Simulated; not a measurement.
# The first electron to leave U¹¹⁺

U¹¹⁺ stands in [Hg] 6p(1/2: 1, 3/2: 0). From which sub-shell is an electron easiest to take? Each removal is a run of its own. The parent's configuration is the lowest that an earlier search found at this level.

The numbers are computed with a radial shooting solver on a logarithmic mesh, Libxc functionals (Dirac Kohn-Sham, PBE, spin-unpolarised, spherical densities, finite nucleus), except any that are marked as measured or tabulated.

4 further runs of the same task are left out: 4 set aside as unsound or not needed.

## (1) The atom as given

```
element            : uranium (Z = 92)
charge             : +11
electrons          : 81
configuration      : [Hg] 6p(1/2: 1, 3/2: 0)
nuclear rms radius : 5.8571 fm
```

In the logs a row gives level, spin channel, occupation and eigenvalue; Etot, Ekin, Encl (electron-nucleus), Eh (Hartree) and Exc are energies, all in hartree; err is the last residual, it the number of iterations.

A shell typed twice in an input gives the lower j, then the higher j.

## (2) The parent, U¹¹⁺

From an earlier run at this level the parent has E = -28036.263800 hartree and these outer levels (eV):

| level | occupation | energy (eV) |
| --- | --- | --- |
| 5s1/2 | 2 | -468.81 |
| 5p1/2 | 2 | -407.43 |
| 5p3/2 | 4 | -351.90 |
| 5d3/2 | 4 | -260.37 |
| 5d5/2 | 6 | -251.75 |
| 6s1/2 | 2 | -188.91 |
| 6p1/2 | 1 | -167.15 |
| 6p3/2 | 0 | -152.55 |

## (3) Remove 6p1/2: [Hg]

Settings of this run:

```text
Z 92
configuration [Hg]
relativity Dirac
functional pbe,pbe
spin unpolarised
j_filling energy
nucleus finite rms 5.8571 fm
c 137.035999084
```

Log:

```text
1s1/2   1   2.0000       -4256.75741732
2s1/2   1   2.0000        -800.61997863
2p1/2   1   2.0000        -773.09290583
2p3/2   1   4.0000        -632.46135033
3s1/2   1   2.0000        -207.20498787
3p1/2   1   2.0000        -194.50058656
3p3/2   1   4.0000        -162.09720943
3d3/2   1   4.0000        -141.66561640
3d5/2   1   6.0000        -135.08888092
4s1/2   1   2.0000         -57.81399797
4p1/2   1   2.0000         -52.05294461
4p3/2   1   4.0000         -43.59386304
4d3/2   1   4.0000         -34.33472568
4d5/2   1   6.0000         -32.77672627
4f5/2   1   6.0000         -20.61714293
4f7/2   1   8.0000         -20.21027073
5s1/2   1   2.0000         -17.94483744
5p1/2   1   2.0000         -15.68682742
5p3/2   1   4.0000         -13.63831780
5d3/2   1   4.0000         -10.26370168
5d5/2   1   6.0000          -9.94362511
6s1/2   1   2.0000          -7.54660464
Etot -28029.828584748255
Ekin 34280.31969733644
Encl -71743.02642151446
Eh 9904.688018273457
Exc -471.8098788436961
err 1.4572972087286855e-09
it 15
```

E − E(parent) = 175.11 eV.

## (4) Remove 6s1/2: [Xe] 4f14 5d10 6s1 6p(1/2: 1, 3/2: 0)

Input: that of step 3 with these lines changed.

```diff
@@ -1,3 +1,3 @@
 Z 92
-configuration [Hg]
+configuration [Xe] 4f14 5d10 6s1 6p1 6p0
 relativity Dirac
```

Log:

```text
1s1/2   1   2.0000       -4256.78602918
2s1/2   1   2.0000        -800.65167128
2p1/2   1   2.0000        -773.12356960
2p3/2   1   4.0000        -632.49278129
3s1/2   1   2.0000        -207.23888450
3p1/2   1   2.0000        -194.53429479
3p3/2   1   4.0000        -162.13113978
3d3/2   1   4.0000        -141.69950818
3d5/2   1   6.0000        -135.12285550
4s1/2   1   2.0000         -57.84839636
4p1/2   1   2.0000         -52.08731003
4p3/2   1   4.0000         -43.62811702
4d3/2   1   4.0000         -34.36900659
4d5/2   1   6.0000         -32.81097397
4f5/2   1   6.0000         -20.65150848
4f7/2   1   8.0000         -20.24462028
5s1/2   1   2.0000         -17.97731725
5p1/2   1   2.0000         -15.71892557
5p3/2   1   4.0000         -13.66928797
5d3/2   1   4.0000         -10.29300659
5d5/2   1   6.0000          -9.97243716
6s1/2   1   1.0000          -7.56533764
6p1/2   1   1.0000          -6.74695402
6p3/2   1   0.0000          -6.18347886
Etot -28029.01083258574
Ekin 34279.16247938416
Encl -71738.49759313127
Eh 9902.0690128746
Exc -471.7447317132362
err 1.4520726752255554e-09
it 15
```

E − E(parent) = 197.36 eV.

## (5) Remove 5d5/2: [Xe] 4f14 5d(3/2: 4, 5/2: 5) 6s2 6p(1/2: 1, 3/2: 0)

Input: that of step 4 with these lines changed.

```diff
@@ -1,3 +1,3 @@
 Z 92
-configuration [Xe] 4f14 5d10 6s1 6p1 6p0
+configuration [Xe] 4f14 5d4 5d5 6s2 6p1 6p0
 relativity Dirac
```

Log:

```text
1s1/2   1   2.0000       -4257.07470315
2s1/2   1   2.0000        -800.96504467
2p1/2   1   2.0000        -773.43530465
2p3/2   1   4.0000        -632.80672220
3s1/2   1   2.0000        -207.53794292
3p1/2   1   2.0000        -194.83447040
3p3/2   1   4.0000        -162.42910936
3d3/2   1   4.0000        -142.00231261
3d5/2   1   6.0000        -135.42475477
4s1/2   1   2.0000         -58.12976329
4p1/2   1   2.0000         -52.36891915
4p3/2   1   4.0000         -43.90652438
4d3/2   1   4.0000         -34.64817438
4d5/2   1   6.0000         -33.08912270
4f5/2   1   6.0000         -20.92967402
4f7/2   1   8.0000         -20.52223337
5s1/2   1   2.0000         -18.20985524
5p1/2   1   2.0000         -15.94517285
5p3/2   1   4.0000         -13.87665135
5d3/2   1   4.0000         -10.48212155
5d5/2   1   5.0000         -10.15586816
6s1/2   1   2.0000          -7.66449107
6p1/2   1   1.0000          -6.83618125
6p3/2   1   0.0000          -6.25980864
Etot -28026.561583000486
Ekin 34279.4692225794
Encl -71715.5632158407
Eh 9880.738409583357
Exc -471.20599932254436
err 1.6222925335716398e-09
it 15
```

E − E(parent) = 264.01 eV.

## (6) Remove 5d3/2: [Xe] 4f14 5d(3/2: 3, 5/2: 6) 6s2 6p(1/2: 1, 3/2: 0)

Input: that of step 5 with these lines changed.

```diff
@@ -1,3 +1,3 @@
 Z 92
-configuration [Xe] 4f14 5d4 5d5 6s2 6p1 6p0
+configuration [Xe] 4f14 5d3 5d6 6s2 6p1 6p0
 relativity Dirac
```

Log:

```text
1s1/2   1   2.0000       -4257.10543470
2s1/2   1   2.0000        -800.99176931
2p1/2   1   2.0000        -773.46335221
2p3/2   1   4.0000        -632.83367300
3s1/2   1   2.0000        -207.56017498
3p1/2   1   2.0000        -194.85691573
3p3/2   1   4.0000        -162.45122972
3d3/2   1   4.0000        -142.02460224
3d5/2   1   6.0000        -135.44687826
4s1/2   1   2.0000         -58.14995141
4p1/2   1   2.0000         -52.38913210
4p3/2   1   4.0000         -43.92646332
4d3/2   1   4.0000         -34.66804568
4d5/2   1   6.0000         -33.10887132
4f5/2   1   6.0000         -20.94923746
4f7/2   1   8.0000         -20.54173645
5s1/2   1   2.0000         -18.22368458
5p1/2   1   2.0000         -15.95843098
5p3/2   1   4.0000         -13.88817633
5d3/2   1   3.0000         -10.49217064
5d5/2   1   6.0000         -10.16545890
6s1/2   1   2.0000          -7.66837677
6p1/2   1   1.0000          -6.83957577
6p3/2   1   0.0000          -6.26260454
Etot -28026.23510039661
Ekin 34278.48635452182
Encl -71712.76498961759
Eh 9879.216948090365
Exc -471.17341339120674
err 1.627351025526154e-09
it 15
```

E − E(parent) = 272.89 eV.

## (7) All runs together

| case | final configuration | Δ-SCF (eV) | −ε of the level emptied (eV) |
| --- | --- | --- | --- |
| remove 6p1/2 | [Hg] | 175.11 | 167.15 |
| remove 6s1/2 | [Xe] 4f14 5d10 6s1 6p(1/2: 1, 3/2: 0) | 197.36 | 188.91 |
| remove 5d5/2 | [Xe] 4f14 5d(3/2: 4, 5/2: 5) 6s2 6p(1/2: 1, 3/2: 0) | 264.01 | 251.75 |
| remove 5d3/2 | [Xe] 4f14 5d(3/2: 3, 5/2: 6) 6s2 6p(1/2: 1, 3/2: 0) | 272.89 | 260.37 |

In words: The 6p1/2 electron leaves first, at 175.11 eV; the next cheapest, 6s1/2, costs 197.36 eV. 6p1/2 is also the highest occupied level of the parent. NIST lists 173 eV (theoretical), between the same two configurations. Spin polarisation and multiplet splitting are left out, so open shells lie too high by an amount that depends on their filling.

Time and hardware: 5 timed runs behind this needed 0.18 to 0.19 s of wall time each (median 0.19 s), on one thread (processor not recorded).
